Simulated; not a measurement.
# C8H21GeN: one molecule under many settings, part 2 of 2

Gaussian basis; the settings change from run to run. Earlier steps stand in the parts before.

## (7) PBE0-DH/cc-pVTZ

Set apart from the defaults: the search for lower states set to full.

Contents of in.yaml:

```yaml
crystal:
  periodic: [false, false, false]
  atoms:
    - {symbol: C, position_ang: [-1.027693, -1.698429, -0.792034]}
    - {symbol: C, position_ang: [-1.256450, -0.409446, 0.004696]}
    - {symbol: C, position_ang: [-1.625503, -0.748555, 1.457963]}
    - {symbol: C, position_ang: [-2.512794, 0.258866, -0.564410]}
    - {symbol: N, position_ang: [-0.127580, 0.549842, -0.088560]}
    - {symbol: Ge, position_ang: [-0.214718, 1.727104, -1.531185]}
    - {symbol: C, position_ang: [1.258164, 0.212717, 0.340207]}
    - {symbol: C, position_ang: [1.907082, 1.487704, 0.891785]}
    - {symbol: C, position_ang: [2.109231, -0.334574, -0.814972]}
    - {symbol: C, position_ang: [1.344736, -0.800837, 1.481645]}
    - {symbol: H, position_ang: [-1.913164, -2.338342, -0.741674]}
    - {symbol: H, position_ang: [-0.185482, -2.275731, -0.410465]}
    - {symbol: H, position_ang: [-0.835266, -1.471954, -1.843917]}
    - {symbol: H, position_ang: [-0.964723, -1.476408, 1.919343]}
    - {symbol: H, position_ang: [-2.632433, -1.172430, 1.482863]}
    - {symbol: H, position_ang: [-1.624687, 0.159194, 2.064572]}
    - {symbol: H, position_ang: [-2.743858, 1.181644, -0.028826]}
    - {symbol: H, position_ang: [-3.359003, -0.420720, -0.451719]}
    - {symbol: H, position_ang: [-2.432602, 0.479546, -1.631529]}
    - {symbol: H, position_ang: [1.127594, 2.447641, -1.709237]}
    - {symbol: H, position_ang: [-1.294702, 2.794077, -1.291168]}
    - {symbol: H, position_ang: [-0.518618, 1.006626, -2.867197]}
    - {symbol: H, position_ang: [1.320255, 1.865895, 1.731199]}
    - {symbol: H, position_ang: [1.981497, 2.277952, 0.145778]}
    - {symbol: H, position_ang: [2.919808, 1.273473, 1.242673]}
    - {symbol: H, position_ang: [1.692895, -1.265196, -1.203604]}
    - {symbol: H, position_ang: [3.130421, -0.535335, -0.479516]}
    - {symbol: H, position_ang: [2.175571, 0.376827, -1.641439]}
    - {symbol: H, position_ang: [2.400173, -0.925278, 1.733407]}
    - {symbol: H, position_ang: [0.961732, -1.784794, 1.214956]}
    - {symbol: H, position_ang: [0.832419, -0.448383, 2.376262]}
basis:
  gaussian: {orbitals: cc-pVTZ}
hamiltonian: {xc: {name: PBE0-DH}}
scf: {lower_state_search: full}
output: {forces: true}
```

On the command line:

```bash
dft run in.yaml --threads 11 --pin off --events-out ev --progress --plain --max-ram 166912MiB --backend cuda --devices 0, --max-vram 75GiB
```

What it wrote (excerpt; [...] marks lines left out):

```text
Functional definition: PBE0-DH
  name "PBE0-DH"
  cite "Brémond & Adamo, J. Chem. Phys. 135, 024106 (2011) doi:10.1063/1.3604569"
  cite "Perdew, Burke & Ernzerhof, Phys. Rev. Lett. 77, 3865 (1996) doi:10.1103/PhysRevLett.77.3865"
[...]
3431 factors; integrals over basis functions are off by at most 1.2e-3 eV
[...]
mean field -66621.91572904 eV, -2448.3102450857 hartree, gradient 3.6e-6 eV, S^2 0.000000; 0 other end points of the search recorded, 0 dependent functions left out
18 core orbitals not correlated: weight in the atoms' cores, before any rotation towards them, 1.000 or more for the frozen orbitals, at most 0.000 for the correlated occupied ones
reference -66621.91575756 eV, -2448.3102461338 hartree; 36, 36 occupied and 553, 553 virtual orbitals, 3431 factors
second order -62.24553972 eV of doubles, -0.00000000 eV of singles
[...]
Atom 21 at    -0.518618     1.006626    -2.867197 Å, force     0.026178     0.069613     0.128823 eV/Å
Atom 22 at     1.320255     1.865895     1.731199 Å, force     0.070789    -0.053264    -0.103926 eV/Å
Atom 23 at     1.981497     2.277952     0.145778 Å, force    -0.015079    -0.100823     0.088177 eV/Å
Atom 24 at     2.919808     1.273473     1.242673 Å, force    -0.120959     0.017210    -0.043361 eV/Å
Atom 25 at     1.692895    -1.265196    -1.203604 Å, force     0.046673     0.111457     0.051226 eV/Å
Atom 26 at     3.130421    -0.535335    -0.479516 Å, force    -0.122501     0.025888    -0.031582 eV/Å
Atom 27 at     2.175571     0.376827    -1.641439 Å, force    -0.013848    -0.077323     0.101314 eV/Å
Atom 28 at     2.400173    -0.925278     1.733407 Å, force    -0.120682     0.022549    -0.036649 eV/Å
Atom 29 at     0.961732    -1.784794     1.214956 Å, force     0.044308     0.122741     0.029017 eV/Å
Atom 30 at     0.832419    -0.448383     2.376262 Å, force     0.059358    -0.036892    -0.112771 eV/Å
Dipole moment:     0.004402    -0.166488     0.066566 e Å
```

It took 8 s on 1 × H100 with 11 threads of AMD EPYC 7R13, shared host; peak host memory 5.7 GiB.

Largest force 0.153 eV/Å, dipole 0.86 D.

## (8) PBE-QIDH/6-31G*

Options: unrestricted orbitals.

Edit in.yaml of step 7 so:

```diff
@@ -35,5 +35,5 @@
 basis:
-  gaussian: {orbitals: cc-pVTZ}
-hamiltonian: {xc: {name: PBE0-DH}}
-scf: {lower_state_search: full}
+  gaussian: {orbitals: "6-31G*"}
+magnetization: {spin_polarized: true, initial_magnetization: 0}
+hamiltonian: {xc: {name: PBE-QIDH}}
 output: {forces: true}
```

On the command line:

```bash
dft run in.yaml --threads 11 --pin off --events-out ev --progress --plain --max-ram 166912MiB --backend cpu
```

What it wrote (excerpt; [...] marks lines left out):

```text
Functional definition: PBE-QIDH
  name "PBE-QIDH"
  cite "Brémond, Sancho-García, Pérez-Jiménez & Adamo, J. Chem. Phys. 141, 031101 (2014) doi:10.1063/1.4890314"
  cite "Perdew, Burke & Ernzerhof, Phys. Rev. Lett. 77, 3865 (1996) doi:10.1103/PhysRevLett.77.3865"
[...]
2273 factors; integrals over basis functions are off by at most 7.9e-4 eV
[...]
mean field -66590.03529508 eV, -2447.1386607472 hartree, gradient 2.9e-6 eV, S^2 0.000000; 0 other end points of the search recorded, 0 dependent functions left out
18 core orbitals not correlated: weight in the atoms' cores, before any rotation towards them, 1.000 or more for the frozen orbitals, at most 0.000 for the correlated occupied ones
reference -66590.03530694 eV, -2447.1386611831 hartree; 36, 36 occupied and 158, 158 virtual orbitals, 2273 factors
second order -46.23131285 eV of doubles, -0.00000000 eV of singles
[...]
Atom 21 at    -0.518618     1.006626    -2.867197 Å, force     0.013791     0.040594     0.031778 eV/Å
Atom 22 at     1.320255     1.865895     1.731199 Å, force     0.022771    -0.030589    -0.055675 eV/Å
Atom 23 at     1.981497     2.277952     0.145778 Å, force     0.000516    -0.061668     0.063125 eV/Å
Atom 24 at     2.919808     1.273473     1.242673 Å, force    -0.046258     0.008609    -0.013829 eV/Å
Atom 25 at     1.692895    -1.265196    -1.203604 Å, force     0.014657     0.053115     0.023741 eV/Å
Atom 26 at     3.130421    -0.535335    -0.479516 Å, force    -0.047284     0.007177    -0.012432 eV/Å
Atom 27 at     2.175571     0.376827    -1.641439 Å, force    -0.007403    -0.044719     0.056901 eV/Å
Atom 28 at     2.400173    -0.925278     1.733407 Å, force    -0.050720     0.005056    -0.010409 eV/Å
Atom 29 at     0.961732    -1.784794     1.214956 Å, force     0.035416     0.055986     0.012525 eV/Å
Atom 30 at     0.832419    -0.448383     2.376262 Å, force     0.028590    -0.005168    -0.054238 eV/Å
Dipole moment:     0.001096    -0.165636     0.053483 e Å
```

Wall time 21 s (11 threads of AMD EPYC 7R13, shared host); peak memory 1.7 GiB.

Largest force 0.088 eV/Å, dipole 0.84 D, ⟨S²⟩ 0.000.

## (9) CAM-B3LYP/cc-pVDZ

This run has multiplicity 3, atoms shaken by 0.15 Å, a grid of angular degree 11, D3(BJ) with three-body dispersion.

Contents of in.yaml:

```yaml
crystal:
  periodic: [false, false, false]
  atoms:
    - {symbol: C, position_ang: [-1.127932, -1.835682, -0.999339]}
    - {symbol: C, position_ang: [-1.189240, -0.529768, 0.154960]}
    - {symbol: C, position_ang: [-1.670561, -0.770409, 1.197862]}
    - {symbol: C, position_ang: [-2.550586, 0.143230, -0.402456]}
    - {symbol: N, position_ang: [-0.158959, 0.656053, 0.128405]}
    - {symbol: Ge, position_ang: [-0.203478, 1.619495, -1.751225]}
    - {symbol: C, position_ang: [1.186756, 0.138302, 0.488615]}
    - {symbol: C, position_ang: [2.065252, 1.685021, 0.937616]}
    - {symbol: C, position_ang: [2.365775, -0.288502, -0.794667]}
    - {symbol: C, position_ang: [1.177952, -0.988103, 1.550690]}
    - {symbol: H, position_ang: [-1.925389, -2.507583, -0.576625]}
    - {symbol: H, position_ang: [-0.157236, -2.197558, -0.596171]}
    - {symbol: H, position_ang: [-0.818913, -1.614386, -1.973057]}
    - {symbol: H, position_ang: [-0.578049, -1.453124, 1.737551]}
    - {symbol: H, position_ang: [-2.665258, -1.217914, 1.373274]}
    - {symbol: H, position_ang: [-1.708174, 0.258109, 2.282647]}
    - {symbol: H, position_ang: [-2.852753, 1.126229, -0.112178]}
    - {symbol: H, position_ang: [-3.112359, -0.630033, -0.670652]}
    - {symbol: H, position_ang: [-2.515060, 0.764679, -1.762896]}
    - {symbol: H, position_ang: [1.083717, 2.684981, -1.687238]}
    - {symbol: H, position_ang: [-1.230461, 2.695728, -1.576497]}
    - {symbol: H, position_ang: [-0.568440, 0.886174, -2.908756]}
    - {symbol: H, position_ang: [1.399315, 1.746400, 1.479684]}
    - {symbol: H, position_ang: [2.035323, 2.362719, 0.258436]}
    - {symbol: H, position_ang: [2.905668, 1.397863, 1.206809]}
    - {symbol: H, position_ang: [1.735735, -1.078505, -1.284425]}
    - {symbol: H, position_ang: [3.110452, -0.793302, -0.749354]}
    - {symbol: H, position_ang: [2.044886, 0.442103, -1.575519]}
    - {symbol: H, position_ang: [2.232627, -1.063000, 1.685354]}
    - {symbol: H, position_ang: [0.968460, -1.886130, 1.257794]}
    - {symbol: H, position_ang: [0.921513, -0.330723, 2.563558]}
basis:
  gaussian: {orbitals: cc-pVDZ, final_grid: {core_spheres: 5, valence_spheres: 4, degree: 11}}
magnetization: {spin_polarized: true, initial_magnetization: 2}
hamiltonian: {xc: {name: CAM-B3LYP}, dispersion: d3bjatm}
output: {forces: true}
```

Same command.

What it wrote:

```text
Functional definition: CAM-B3LYP
  name "CAM-B3LYP"
  cite "Yanai, Tew & Handy, Chem. Phys. Lett. 393, 51 (2004) doi:10.1016/j.cplett.2004.06.011"
  cite "Iikura, Tsuneda, Yanai & Hirao, J. Chem. Phys. 115, 3540 (2001) doi:10.1063/1.1383587"
  cite "Becke, Phys. Rev. A 38, 3098 (1988) doi:10.1103/PhysRevA.38.3098"
  cite "Lee, Yang & Parr, Phys. Rev. B 37, 785 (1988) doi:10.1103/PhysRevB.37.785"
  cite "Vosko, Wilk & Nusair, Can. J. Phys. 58, 1200 (1980) doi:10.1139/p80-159"
  parameter alpha = 0.19
  parameter beta = 0.46
  parameter omega = 0.33/bohr
  parameter ac = 0.81
  # Exact exchange under (alpha + beta erf(omega r))/r, Becke's under what is left of 1/r.
  exchange = (1 - alpha - beta)*b88_x + beta*b88_x_sr(omega) + alpha*exact_x + beta*exact_x_lr(omega)
  correlation = (1 - ac)*vwn5_c + ac*lyp_c
2415 factors; integrals over basis functions are off by at most 1.8e-3 eV
917 factors; integrals over basis functions are off by at most 9.7e-6 eV
mean field evaluation 1: about -66603.1628 eV, gradient 5.6e1 eV
mean field evaluation 2: about -66598.9999 eV, gradient 6.2e1 eV
mean field evaluation 4: about -66619.1084 eV, gradient 3.9e0 eV
mean field evaluation 8: about -66619.7045 eV, gradient 1.3e0 eV
mean field evaluation 16: about -66619.7996 eV, gradient 5.5e-2 eV
mean field evaluation 32: about -66619.8000 eV, gradient 5.9e-4 eV
mean field -66619.80000526 eV, -2448.2324936709 hartree, gradient 4.0e-6 eV, S^2 2.017917; 6 other end points of the search recorded, 0 dependent functions left out
the calculation of the forces begins
reference -66619.80008539 eV, -2448.2324966157 hartree; 55, 53 occupied and 203, 205 virtual orbitals, 2415 factors
Total energy: -66620.61721222 eV, -2448.2625254729 hartree
Atom 0 at    -1.127932    -1.835682    -0.999339 Å, force     2.122820    -0.397803     4.207003 eV/Å
Atom 1 at    -1.189240    -0.529768     0.154960 Å, force     4.580251     6.999840   -19.019413 eV/Å
Atom 2 at    -1.670561    -0.770409     1.197862 Å, force    -5.520644    -6.892810    17.176767 eV/Å
Atom 3 at    -2.550586     0.143230    -0.402456 Å, force     3.121519     4.703868    -4.801516 eV/Å
Atom 4 at    -0.158959     0.656053     0.128405 Å, force     1.086223    -2.699442    -2.559098 eV/Å
Atom 5 at    -0.203478     1.619495    -1.751225 Å, force     1.863966     2.288270     4.366396 eV/Å
Atom 6 at     1.186756     0.138302     0.488615 Å, force     3.821601     2.490923    -2.707169 eV/Å
Atom 7 at     2.065252     1.685021     0.937616 Å, force     1.359178    -6.964126    -7.840844 eV/Å
Atom 8 at     2.365775    -0.288502    -0.794667 Å, force   -16.052378     5.330554    -1.290659 eV/Å
Atom 9 at     1.177952    -0.988103     1.550690 Å, force     2.977167    10.333883     3.447227 eV/Å
Atom 10 at    -1.925389    -2.507583    -0.576625 Å, force     0.431287     0.570390    -1.473695 eV/Å
Atom 11 at    -0.157236    -2.197558    -0.596171 Å, force    -0.308706    -0.665341     0.012781 eV/Å
Atom 12 at    -0.818913    -1.614386    -1.973057 Å, force    -0.761835     0.418283    -2.343281 eV/Å
Atom 13 at    -0.578049    -1.453124     1.737551 Å, force    -2.392800     1.795920     0.587112 eV/Å
Atom 14 at    -2.665258    -1.217914     1.373274 Å, force     0.571819    -0.253462    -0.167167 eV/Å
Atom 15 at    -1.708174     0.258109     2.282647 Å, force     0.524729     0.706178     1.689587 eV/Å
Atom 16 at    -2.852753     1.126229    -0.112178 Å, force    -0.667585     0.193775     1.772590 eV/Å
Atom 17 at    -3.112359    -0.630033    -0.670652 Å, force    -3.554949    -3.062854    -0.466773 eV/Å
Atom 18 at    -2.515060     0.764679    -1.762896 Å, force     0.535661    -2.131694     3.091735 eV/Å
Atom 19 at     1.083717     2.684981    -1.687238 Å, force    -0.868607    -1.579568    -0.436022 eV/Å
Atom 20 at    -1.230461     2.695728    -1.576497 Å, force    -0.789138     0.354083     0.169513 eV/Å
Atom 21 at    -0.568440     0.886174    -2.908756 Å, force    -0.034411    -1.561385    -2.061596 eV/Å
Atom 22 at     1.399315     1.746400     1.479684 Å, force   -11.647509     2.703664    11.813817 eV/Å
Atom 23 at     2.035323     2.362719     0.258436 Å, force    -0.194699     4.323507    -5.392775 eV/Å
Atom 24 at     2.905668     1.397863     1.206809 Å, force     8.485502    -2.534292     3.202969 eV/Å
Atom 25 at     1.735735    -1.078505    -1.284425 Å, force    -0.099710    -0.377711     0.130086 eV/Å
Atom 26 at     3.110452    -0.793302    -0.749354 Å, force    10.873556    -5.361767     1.502587 eV/Å
Atom 27 at     2.044886     0.442103    -1.575519 Å, force     1.909570     0.144502     0.468158 eV/Å
Atom 28 at     2.232627    -1.063000     1.685354 Å, force     1.547055    -0.362094     0.460288 eV/Å
Atom 29 at     0.968460    -1.886130     1.257794 Å, force    -2.519494    -5.833477    -1.645583 eV/Å
Atom 30 at     0.921513    -0.330723     2.563558 Å, force    -0.399437    -2.679812    -1.893025 eV/Å
Dipole moment:     0.092985    -0.579283    -0.424458 e Å
```

Wall time 20 s (11 threads of AMD EPYC 7R13, shared host); peak memory 2.1 GiB.

Largest force 20.778 eV/Å, dipole 3.48 D, ⟨S²⟩ 2.018.

## (10) PBE/def2-mTZVP

Set apart from the defaults: D3(BJ) dispersion.

Contents of in.yaml:

```yaml
crystal:
  periodic: [false, false, false]
  atoms:
    - {symbol: C, position_ang: [-1.027693, -1.698429, -0.792034]}
    - {symbol: C, position_ang: [-1.256450, -0.409446, 0.004696]}
    - {symbol: C, position_ang: [-1.625503, -0.748555, 1.457963]}
    - {symbol: C, position_ang: [-2.512794, 0.258866, -0.564410]}
    - {symbol: N, position_ang: [-0.127580, 0.549842, -0.088560]}
    - {symbol: Ge, position_ang: [-0.214718, 1.727104, -1.531185]}
    - {symbol: C, position_ang: [1.258164, 0.212717, 0.340207]}
    - {symbol: C, position_ang: [1.907082, 1.487704, 0.891785]}
    - {symbol: C, position_ang: [2.109231, -0.334574, -0.814972]}
    - {symbol: C, position_ang: [1.344736, -0.800837, 1.481645]}
    - {symbol: H, position_ang: [-1.913164, -2.338342, -0.741674]}
    - {symbol: H, position_ang: [-0.185482, -2.275731, -0.410465]}
    - {symbol: H, position_ang: [-0.835266, -1.471954, -1.843917]}
    - {symbol: H, position_ang: [-0.964723, -1.476408, 1.919343]}
    - {symbol: H, position_ang: [-2.632433, -1.172430, 1.482863]}
    - {symbol: H, position_ang: [-1.624687, 0.159194, 2.064572]}
    - {symbol: H, position_ang: [-2.743858, 1.181644, -0.028826]}
    - {symbol: H, position_ang: [-3.359003, -0.420720, -0.451719]}
    - {symbol: H, position_ang: [-2.432602, 0.479546, -1.631529]}
    - {symbol: H, position_ang: [1.127594, 2.447641, -1.709237]}
    - {symbol: H, position_ang: [-1.294702, 2.794077, -1.291168]}
    - {symbol: H, position_ang: [-0.518618, 1.006626, -2.867197]}
    - {symbol: H, position_ang: [1.320255, 1.865895, 1.731199]}
    - {symbol: H, position_ang: [1.981497, 2.277952, 0.145778]}
    - {symbol: H, position_ang: [2.919808, 1.273473, 1.242673]}
    - {symbol: H, position_ang: [1.692895, -1.265196, -1.203604]}
    - {symbol: H, position_ang: [3.130421, -0.535335, -0.479516]}
    - {symbol: H, position_ang: [2.175571, 0.376827, -1.641439]}
    - {symbol: H, position_ang: [2.400173, -0.925278, 1.733407]}
    - {symbol: H, position_ang: [0.961732, -1.784794, 1.214956]}
    - {symbol: H, position_ang: [0.832419, -0.448383, 2.376262]}
basis:
  gaussian: {orbitals: def2-mTZVP}
hamiltonian: {xc: {name: PBE}, dispersion: d3bj}
```

The command is unchanged.

What it wrote:

```text
Functional definition: PBE
  name "PBE"
  cite "Perdew, Burke & Ernzerhof, Phys. Rev. Lett. 77, 3865 (1996) doi:10.1103/PhysRevLett.77.3865"
  parent pbe
  parameter kappa = 0.804
  parameter beta = 0.06672455060314922
  exchange = pbe_x(kappa = kappa, mu = beta*pi^2/3)
  correlation = pbe_c(beta = beta)
2877 factors; their error is unknown
mean field evaluation 1: about -66589.8430 eV, gradient 1.3e2 eV
mean field evaluation 2: about -66436.2971 eV, gradient 2.6e2 eV
mean field evaluation 4: about -66625.6658 eV, gradient 1.8e1 eV
mean field evaluation 8: about -66626.3564 eV, gradient 4.6e-1 eV
mean field evaluation 16: about -66626.1690 eV, gradient 6.3e-3 eV
mean field -66626.16897601 eV, -2448.4665490291 hartree, gradient 3.2e-5 eV, S^2 0.000000; 0 other end points of the search recorded, 0 dependent functions left out
reference -66626.16903968 eV, -2448.4665513688 hartree; 54, 54 occupied and 216, 216 virtual orbitals, 2877 factors
Total energy: -66627.16906952 eV, -2448.5033017877 hartree
```

Wall time 2.5 s (11 threads of AMD EPYC 7R13, shared host); peak memory 1.7 GiB.

## (11) The runs in one table

```tsv
level	charge	multiplicity	geometry	functions	energy (eV)	time
CCSD/aug-cc-pVDZ	0	1	scaled	432	-66550.389	68 s
PBE-QIDH/aug-cc-pVTZ	0	1	shaken	956	-66613.436	19 s
BLYP/aug-pcseg-2	-1	2	relaxed	956	-66648.827	17 s
PBE-QIDH/ANO-RCC-VTZP	-1	2	relaxed	607	-67219.595	56 s
BCCD(T)/STO-3G	0	1	relaxed	84	-65788.269	6 s
PBE0-DH/cc-pVTZ	0	1	relaxed	607	-66629.696	8 s
PBE-QIDH/6-31G*	0	1	relaxed	212	-66605.446	21 s
CAM-B3LYP/cc-pVDZ	0	3	shaken	258	-66620.617	20 s
PBE/def2-mTZVP	0	1	relaxed	270	-66627.169	2.5 s
```

## (12) Outcome

The summary covers parts 1 to 2.

```
                                         quantity                   value
                                             runs                       9
                                         quickest   PBE/def2-mTZVP, 2.5 s
                                          slowest  CCSD/aug-cc-pVDZ, 68 s
spread of total energies, same state and geometry                841.4 eV
                  dipole, same state and geometry          0.84 to 0.86 D
```

Run time spans a factor of 27, from PBE/def2-mTZVP to CCSD/aug-cc-pVDZ. The jobs differ in tasks and options as well as level. Total energies at one charge and spin differ by 841 eV between levels, so only differences within one level mean anything. At the PBE0-D4/def2-TZVP geometry and in the same state, runs without warnings or point charges leave forces up to 0.15 eV/Å (PBE0-DH/cc-pVTZ), against 16.9 eV/Å where the atoms were moved.
